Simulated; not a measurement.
# GeSb2Te4: where the electrons are, part 3 of 4

Aim: see in GeSb2Te4 how the density differs from that of free atoms, which states sit where, where a hole goes, how the density follows a moved atom, how expansion changes the bonding charge and how the functional moves the density. The geometry is as listed and is not relaxed.

DFT PBE, scalar-relativistic, plane waves, PAW. The steps go on from the part before.

### Step 7. The cell at 120 % of its volume

Fractional coordinates and the k mesh are kept.

File input.yaml:

```yaml
crystal:
  lattice:
    - [6.5025671836, 0.0, 0.0]
    - [0.0, 6.5025671836, 0.0]
    - [-3.2512835918, -3.2512835918, 6.4305880054]
  atoms:
    - { symbol: Ge, position: [0.0, 0.0, 0.0] }
    - { symbol: Sb, position: [0.5, 0.5, 0.0] }
    - { symbol: Sb, position: [0.75, 0.25, 0.5] }
    - { symbol: Te, position: [0.00162, 0.50162, 0.00324] }
    - { symbol: Te, position: [0.248162, 0.248162, 0.496324] }
    - { symbol: Te, position: [0.49838, 0.99838, 0.99676] }
    - { symbol: Te, position: [0.751838, 0.751838, 0.503676] }
basis:
  ecutwfc: 500
  fft_grid_basis: typed
kpoints:
  mp_grid: { grid: [6, 6, 6] }
hamiltonian:
  xc: pbe
  pseudopotentials: { kind: paw }
scf:
  occupations: { method: gaussian, width: 0.05 }
output:
  forces: true
  stress: true
  eigenvalues: true
  bader: true
  write_density: true
  volumetric_format: npy
  elf: true
```

Launch:

```console
> dft run input.yaml --threads 2 --pin off --max-ram 4096MiB --backend cpu --events-out ev --progress --plain --runs-dir out
```

The program printed:

```text
Warning: RAYON_NUM_THREADS=2 ignored (pool sized by the plan → 2); use --threads N
Engine: dft, x86_64-unknown-linux-gnu
Pseudopotentials: kind: paw
Pseudopotential: Ge, paw, valence charge 14, recommended cutoff 420 eV (normal), Ge.paw
Pseudopotential: Sb, paw, valence charge 15, recommended cutoff 420 eV (normal), Sb.paw
Pseudopotential: Te, paw, valence charge 16, recommended cutoff 420 eV (normal), Te.paw
Functional definition: PBE
  parameter kappa = 0.804
  parameter beta = 0.06672455060314922
  exchange = pbe_x(kappa = kappa, mu = beta*pi^2/3)
  correlation = pbe_c(beta = beta)
Crystal: 7 atoms, lattice volume = 271.907 Å³
Basis set: ecut = 500 eV, 6939 PW (Γ), exchange–correlation on 96×96×120 points (8 copies of the dense FFT grid, shifted against one another)
Bands: 65, of which v1, the nominal top of the filled ones, is band 54 counted from 1 (53 counted from 0)
Symmetry: 8 space group operations
Space group: I-4m2 (ITA 119), of the structure as read, at distance tolerance 6.5e-5 Å
k-points: 30 of 216 (time reversal used)
Non-local potential: Ge, projectors of the file, l = 0: 2, l = 1: 2, l = 2: 3, l = 3: 1
Non-local potential: Sb, projectors of the file, l = 0: 2, l = 1: 2, l = 2: 2, l = 3: 2
Non-local potential: Te, projectors of the file, l = 0: 2, l = 1: 2, l = 2: 2, l = 3: 2
PAW form: soft (Blöchl's): semilocal exchange-correlation on the pseudo side does not see the compensation charge
PAW one-centre angular grid: Ge, 590 points (default); XC on 64 Gauss nodes
PAW one-centre angular grid: Sb, 590 points (default); XC on 64 Gauss nodes
PAW one-centre angular grid: Te, 590 points (default); XC on 64 Gauss nodes
Initial density: superposition of atomic densities (neutral atoms: chi_scale 0, normalization atom), corrected by the library's trained network
Initial wavefunctions: pseudopotential atomic-orbital guess
Functional: x = pbe(κ = 0.804, μ = 0.2195149727645171), c = pbe(β = 0.06672455060314922)
SCF iter   1: F=—  HF=-45182.976034 eV  |F-HF|=—  |Δ(HF+E_count)|=         —  Δρ=2.24e-3  dr2=3.91e-2  ethr=1.77e-3  ⟨swp⟩=8.2  Hψ=7674  notcnv=0  defer=11
preconditioner: auto → LDOS  [metal: Δε(μ)=0.034 eV  Ē_g=7.428 eV  σ=0.050 eV  W_gap=0.37  n_scr=60 (ndim 8)  ℏωp=13.9 eV  f_vac=0.077  D(μ)=2.30/eV (n_scr^D=10)  β→1.0]
SCF iter   2: F=—  HF=-45182.970830 eV  |F-HF|=—  |Δ(HF+E_count)|=   5.20e-3  Δρ=1.59e-3  dr2=2.66e-2  ethr=3.62e-5  ⟨swp⟩=3.1  Hψ=4236  notcnv=0  defer=117
SCF iter   3: F=—  HF=-45182.965702 eV  |F-HF|=—  |Δ(HF+E_count)|=   5.13e-3  Δρ=2.92e-4  dr2=4.66e-4  ethr=2.47e-5  ⟨swp⟩=2.0  Hψ=2222  notcnv=0  defer=117
SCF iter   4: F=—  HF=-45182.965714 eV  |F-HF|=—  |Δ(HF+E_count)|=   1.17e-5  Δρ=1.06e-4  dr2=3.45e-5  ethr=4.31e-7  ⟨swp⟩=2.0  Hψ=3445  notcnv=0  defer=117
SCF iter   5: F=—  HF=-45182.965701 eV  |F-HF|=—  |Δ(HF+E_count)|=   1.30e-5  Δρ=2.70e-5  dr2=2.41e-6  ethr=3.20e-8  ⟨swp⟩=2.0  Hψ=3457  notcnv=0  defer=112
SCF iter   6: F=—  HF=-45182.965702 eV  |F-HF|=—  |Δ(HF+E_count)|=   1.16e-6  Δρ=1.17e-5  dr2=5.77e-7  ethr=2.23e-9  ⟨swp⟩=2.0  Hψ=3448  notcnv=0  defer=112
SCF iter   7: F=-45182.965702 eV  HF=-45182.965702 eV  |F-HF|=3.47e-9  |Δ(HF+E_count)|=   2.17e-8  Δρ=2.52e-6  dr2=2.14e-8  ethr=9.26e-11  ⟨swp⟩=10.2  Hψ=10267  notcnv=0
SCF 1 converged in 7 iterations: F = -45182.965702 eV  dr2 = 2.14e-8
SCF converged after 7 iterations
Free energy (F): -45182.965702 eV
Harris-Foulkes:  -45182.965702 eV  (|F-HF|=3.47e-9)
Internal energy: -45182.961125 eV  (E = F + TS)
E sigma→0 (E₀):  -45182.963414 eV
Entropy (-TS):   -0.004578 eV (-0.654 meV/atom)
Fermi energy:    5.826965 eV
--- Per-component energies (eV) ---
  E_band       = -1833.341981
  E_kinetic    = 1226.857735
  E_local      = -12195.133784  (includes V_loc(G=0)·N_el)
  E_nonlocal   = -107.227003
  E_hartree    = 6353.973135
  E_xc         = -839.861575
  E_vxc        = -659.944370  (∫ρ·V_xc dr)
  E_paw        = -29810.928832  (= ΣΔE_a)
  E_vpaw       = -2805.841388  (= ΣTr[D̂ρ^β])
  E_aug_tail   = -0.000148  (compensation charges beyond the density's cutoff)
  E_ewald      = -9810.640653
  E_smearing   = -0.004578  (= −TS)
  E_closure    = 0.000000  (closes the sum)
  Σ components = -45182.965702   (vs F -45182.965702, Δ=0.00e0)
--- Forces (eV/Å), atoms counted from 1 ---
  atom   1  Ge     0.00000000     0.00000000     0.00000000
  atom   2  Sb    -0.00000000     0.00000000     0.00000000
  atom   3  Sb    -0.00000000     0.00000000     0.00000000
  atom   4  Te     0.00000000     0.00000000    -0.46546988
  atom   5  Te     0.00000000     0.00000000     0.08850245
  atom   6  Te    -0.00000000     0.00000000     0.46546988
  atom   7  Te     0.00000000     0.00000000    -0.08850245
  max |Σ_I F_I| component: 2.36e-18 eV/Å
--- Stress (GPa, compression-positive) ---
       -5.356699       0.000000       0.000000
        0.000000      -5.356699       0.000000
        0.000000       0.000000      -5.460253
  P = ⅓ Tr σ = -5.3912 GPa (-53.912 kbar)
--- Band table (eV; the first three rows and the last of 30) ---
  k-point 0: bands = ["-30.6515", "-30.6513", "-30.6413", "-30.6405", "-30.6148", "-30.6148", "-30.5642", "-30.5642", "-30.5620", "-30.5616", "-30.3204", "-30.3201", "-30.3184", "-30.3184", "-30.1942", "-30.1934", "-30.1624", "-30.1624", "-30.1317", "-30.1315", "-23.5641", "-23.5618", "-23.5585", "-23.5585", "-23.5542", "-23.5120", "-23.5120", "-23.5120", "-23.5115", "-23.5043", "-19.1774", "-19.1771", "-19.1620", "-19.1620", "-19.1584", "-5.7831", "-4.3683", "-4.3213", "-4.0250", "-2.6775", "-2.1523", "-0.6300", "1.7400", "1.9296", "1.9296", "2.3644", "2.3644", "3.6194", "3.6194", "4.5050", "5.1595", "5.5831", "5.6246", "5.6246", "6.3865", "7.7476", "8.8383", "8.8383", "9.3942", "9.9564", "9.9564", "10.3050", "10.3050", "10.3624", "11.1121"]
  k-point 1: bands = ["-30.6515", "-30.6513", "-30.6413", "-30.6405", "-30.6148", "-30.6148", "-30.5642", "-30.5642", "-30.5620", "-30.5616", "-30.3204", "-30.3201", "-30.3184", "-30.3184", "-30.1942", "-30.1934", "-30.1624", "-30.1624", "-30.1317", "-30.1315", "-23.5641", "-23.5618", "-23.5585", "-23.5585", "-23.5542", "-23.5120", "-23.5120", "-23.5120", "-23.5115", "-23.5043", "-19.1774", "-19.1771", "-19.1620", "-19.1620", "-19.1584", "-5.7202", "-4.5330", "-4.2868", "-4.0904", "-2.5390", "-2.0575", "-0.7636", "1.7896", "1.7896", "2.0584", "2.5509", "2.5509", "3.6346", "3.6346", "4.2725", "4.5359", "5.4170", "5.5799", "5.5799", "7.4120", "7.7598", "8.8568", "8.8568", "9.4697", "9.6773", "9.8138", "9.8138", "10.3499", "10.3499", "10.7224"]
  k-point 2: bands = ["-30.6515", "-30.6513", "-30.6413", "-30.6405", "-30.6148", "-30.6148", "-30.5642", "-30.5642", "-30.5620", "-30.5617", "-30.3203", "-30.3201", "-30.3184", "-30.3184", "-30.1942", "-30.1934", "-30.1624", "-30.1624", "-30.1317", "-30.1316", "-23.5641", "-23.5618", "-23.5585", "-23.5585", "-23.5542", "-23.5120", "-23.5120", "-23.5120", "-23.5115", "-23.5043", "-19.1774", "-19.1771", "-19.1620", "-19.1620", "-19.1584", "-5.5467", "-4.8224", "-4.2954", "-4.2004", "-2.2467", "-1.8814", "-0.9975", "1.6242", "1.6242", "2.7595", "2.8303", "2.8303", "3.4277", "3.6365", "3.6365", "4.2105", "5.4369", "5.5142", "5.5142", "7.2477", "8.6821", "8.9248", "8.9248", "9.3638", "9.5798", "9.5798", "9.6706", "9.7941", "9.7941", "10.5660"]
  k-point 29: bands = ["-30.6513", "-30.6513", "-30.6409", "-30.6409", "-30.6148", "-30.6147", "-30.5643", "-30.5642", "-30.5618", "-30.5618", "-30.3201", "-30.3201", "-30.3184", "-30.3183", "-30.1938", "-30.1938", "-30.1624", "-30.1623", "-30.1316", "-30.1316", "-23.5641", "-23.5621", "-23.5586", "-23.5586", "-23.5544", "-23.5123", "-23.5120", "-23.5120", "-23.5116", "-23.5044", "-19.1775", "-19.1772", "-19.1620", "-19.1620", "-19.1584", "-4.8174", "-4.6414", "-4.5142", "-4.3115", "-3.0474", "-2.9973", "-1.9506", "3.0263", "3.1250", "4.1965", "4.2589", "4.5739", "4.7316", "4.7794", "4.9702", "4.9908", "5.1651", "5.1770", "5.5442", "5.7940", "5.9861", "6.0976", "6.2023", "6.6736", "6.8129", "7.4256", "7.9442", "9.1178", "12.1023", "12.1327"]
--- Bader charges: 7 sites ---
  site symbol  charge [e]  shift [e]
     0     Ge      0.4756     0.0000
     1     Sb      0.4930     0.0000
     2     Sb      0.5411     0.0000
     3     Te     -0.3675     0.0000
     4     Te     -0.3873     0.0000
     5     Te     -0.3675     0.0000
     6     Te     -0.3874     0.0000
  estimated error of the sums over rays = 2.9e-4 e
```

It took 68 s on 2 threads of Intel Xeon Platinum 8259CL at 2.50GHz (Skylake/Cascade Lake), shared host; peak memory 0.96 GiB.

Deformation density at this volume.

Deformation density in a lattice plane of the grid's cell (edges 6.50 and 6.50 Å, at 0.000 of the third edge), which holds Ge and Sb and Te.

Ten even steps from ' ' (-25.59 × 10⁻³ e/Å³) to '@' (31.34 × 10⁻³ e/Å³):
```
----::..--**%%%%##==::--==--::==##%%%%**--..::--
::..    ::++****++--....::....--++****++::    ..
::::....::==++++====----------====++++==::....::
****++==--======++++**%%%%%%**++++======--==++**
@@%%##++==========++##@@@@@@##++==========++##%%
@@%%##++++======--==++**##**++==--======++++##%%
##**++====++++==::....::--::....::==++++====++**
==--::::==****++::  ..--==--..  ::++****==::::--
++--....++%%%%**--::----------::--**%%%%++....--
**++--::++@@@@##==--++--::--++--==##@@@@++::--++
++--....++%%%%**--::----------::--**%%%%++....--
==--::::==****++::  ..--==--..  ::++****==::::--
##**++====++++==::....::--::....::==++++====++**
@@%%##++++======--==++**##**++==--======++++##%%
@@%%##++==========++##@@@@@@##++==========++##%%
****++==--======++++**%%%%%%**++++======--==++**
::::....::==++++====----------====++++==::....::
::..    ::++****++--....::....--++****++::    ..
----::..--**%%%%##==::--==--::==##%%%%**--..::--
  ::--::==##@@@@%%++==++**++==++%%@@@@##==::--::
```
Columns run along the first of these edges and rows up along the second, over one cell in 24 and 20 even steps from the bottom left corner. Atoms in the plane (fractional): Ge at (0.00, 0.00), Sb at (0.50, 0.50), Te at (0.00, 0.50), Te at (0.50, 1.00).

**Describe the bonding charge.**

Ge–Te (3.19 Å): Δρ is +0.03 e/Å³ at the midpoint, with little build-up between the atoms.
Sb–Te (3.24 Å): Δρ is +0.05 e/Å³ at the midpoint.
Ge–Te (3.25 Å): Δρ is +0.03 e/Å³ at the midpoint: little charge gathers at the midpoint.
The rearranged charge, half the integral of |Δρ|, is about 0.14 e an atom.
Bader charges: Ge +0.48, Sb +0.52 and Te −0.38 e.

[end of part 3 of 4]
